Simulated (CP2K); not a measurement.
# Si2F6 (hexafluorodisilane), step by step, part 2 of 2

CP2K 2026.2. Earlier steps stand in the parts before.

## (3) Vibrational wavenumbers at PDG (run 2)

Contents of run.inp:

```
&GLOBAL
    PROJECT run
    RUN_TYPE VIBRATIONAL_ANALYSIS
    PRINT_LEVEL LOW
&END GLOBAL

&FORCE_EVAL
    METHOD Quickstep
    &DFT
        &QS
            METHOD PDG
            EPS_DEFAULT 1.0E-10
            &SE
                &COULOMB
                    CUTOFF [angstrom] 50
                    RC_RANGE [angstrom] 0
                &END COULOMB
                &EXCHANGE
                    CUTOFF [angstrom] 50
                    RC_RANGE [angstrom] 0
                &END EXCHANGE
            &END SE
        &END QS
        &POISSON
            PERIODIC NONE
            POISSON_SOLVER ANALYTIC
        &END POISSON
        &SCF
            SCF_GUESS ATOMIC
            EPS_SCF 1.0E-08
            MAX_SCF 100
            ADDED_MOS 2
            &DIAGONALIZATION
                ALGORITHM STANDARD
            &END DIAGONALIZATION
            &MIXING
                METHOD DIRECT_P_MIXING
                ALPHA 0.4
            &END MIXING
        &END SCF
        &PRINT
            &MOMENTS
                PERIODIC F
                REFERENCE COM
                MAX_MOMENT 1
            &END MOMENTS
            &MULLIKEN OFF
            &END MULLIKEN
            &HIRSHFELD OFF
            &END HIRSHFELD
        &END PRINT
    &END DFT
    &SUBSYS
        &CELL
            ABC 14.5 13.8 12.5
            PERIODIC NONE
        &END CELL
        &COORD
            UNIT bohr
            F     14.5830052     9.4157910    14.1727494
            Si    15.2930074    11.2876497    12.0428353
            F     15.6303575     9.6826222     9.6230240
            F     17.9431574    12.3229570    12.7130135
            Si    12.1082425    14.7095885    11.5102387
            F     11.7574999    16.3035328    13.9352656
            F     12.8308624    16.5902023     9.3922261
            F      9.4618493    13.6769665    10.8213825
        &END COORD
        &TOPOLOGY
            &CENTER_COORDINATES
            &END CENTER_COORDINATES
        &END TOPOLOGY
    &END SUBSYS
&END FORCE_EVAL

&VIBRATIONAL_ANALYSIS
    DX 0.02
    INTENSITIES T
    NPROC_REP 1
    &PRINT
        &PROGRAM_RUN_INFO ON
        &END PROGRAM_RUN_INFO
    &END PRINT
&END VIBRATIONAL_ANALYSIS
```

On the command line:

```
$ OMP_NUM_THREADS=1 cp2k.psmp -i run.inp -o run.out
```

Standard output (excerpt; [...] marks lines left out):

```text
CP2K| version string:                                       CP2K version 2026.2
[...]
 GLOBAL| Method name                                                        CP2K
[...]
 GLOBAL| Run type                                           VIBRATIONAL_ANALYSIS
[...]
                             - Atoms:                                          8
[...]
                             - Spherical basis functions:                     32
[...]
  Dipole moment [Debye]
    X=    0.00221832 Y=   -0.00017563 Z=    0.00604403     Total=     0.00644066
 VIB|
[...]
 VIB|Frequency (cm^-1)  1.3400974033E+01    1.0884377464E+02    1.0896409762E+02
 VIB|IR int (KM/Mole)   1.7426630339E-05    5.3640677130E+00    5.3584882088E+00
[...]
 VIB|Frequency (cm^-1)  8.9176597294E+02    9.3859251839E+02    1.0263217421E+03
 VIB|IR int (KM/Mole)   3.7974251790E+02    7.2324051013E-04    3.2593469416E-02
[...]
 VIB|Frequency (cm^-1)  1.0264966512E+03    1.0329869350E+03    1.0331809725E+03
 VIB|IR int (KM/Mole)   1.6895752850E-03    3.1809075669E+02    3.1825583174E+02
[...]
```

Wall time 1.3 s (1 thread of Arm Neoverse V2, shared host).

## (4) Summary of results

The summary covers parts 1 to 2.

```
                                                           quantity            value
                                run 1, PDG: total energy at the end    -103.48128 Eh
run 1, PDG: dipole moment (of the density that the program reports)           0.00 D
                                      run 1, PDG: heat of formation  -302.8 kcal/mol
                             run 2, PDG: lowest harmonic wavenumber          13 cm⁻¹
                            run 2, PDG: highest harmonic wavenumber        1033 cm⁻¹
                                      run 2, PDG: zero-point energy      52.5 kJ/mol
```

What this shows: The optimisation (run 1, PDG) took 21 steps and changed the energy by -0.722 eV. The measured heat of formation at 298 K is -569.6 kcal/mol (CRC Handbook of Chemistry and Physics); the method is off by +266.8 kcal/mol. All 18 modes (run 2, PDG) are real, though the softest (13 cm⁻¹) is within numerical noise.
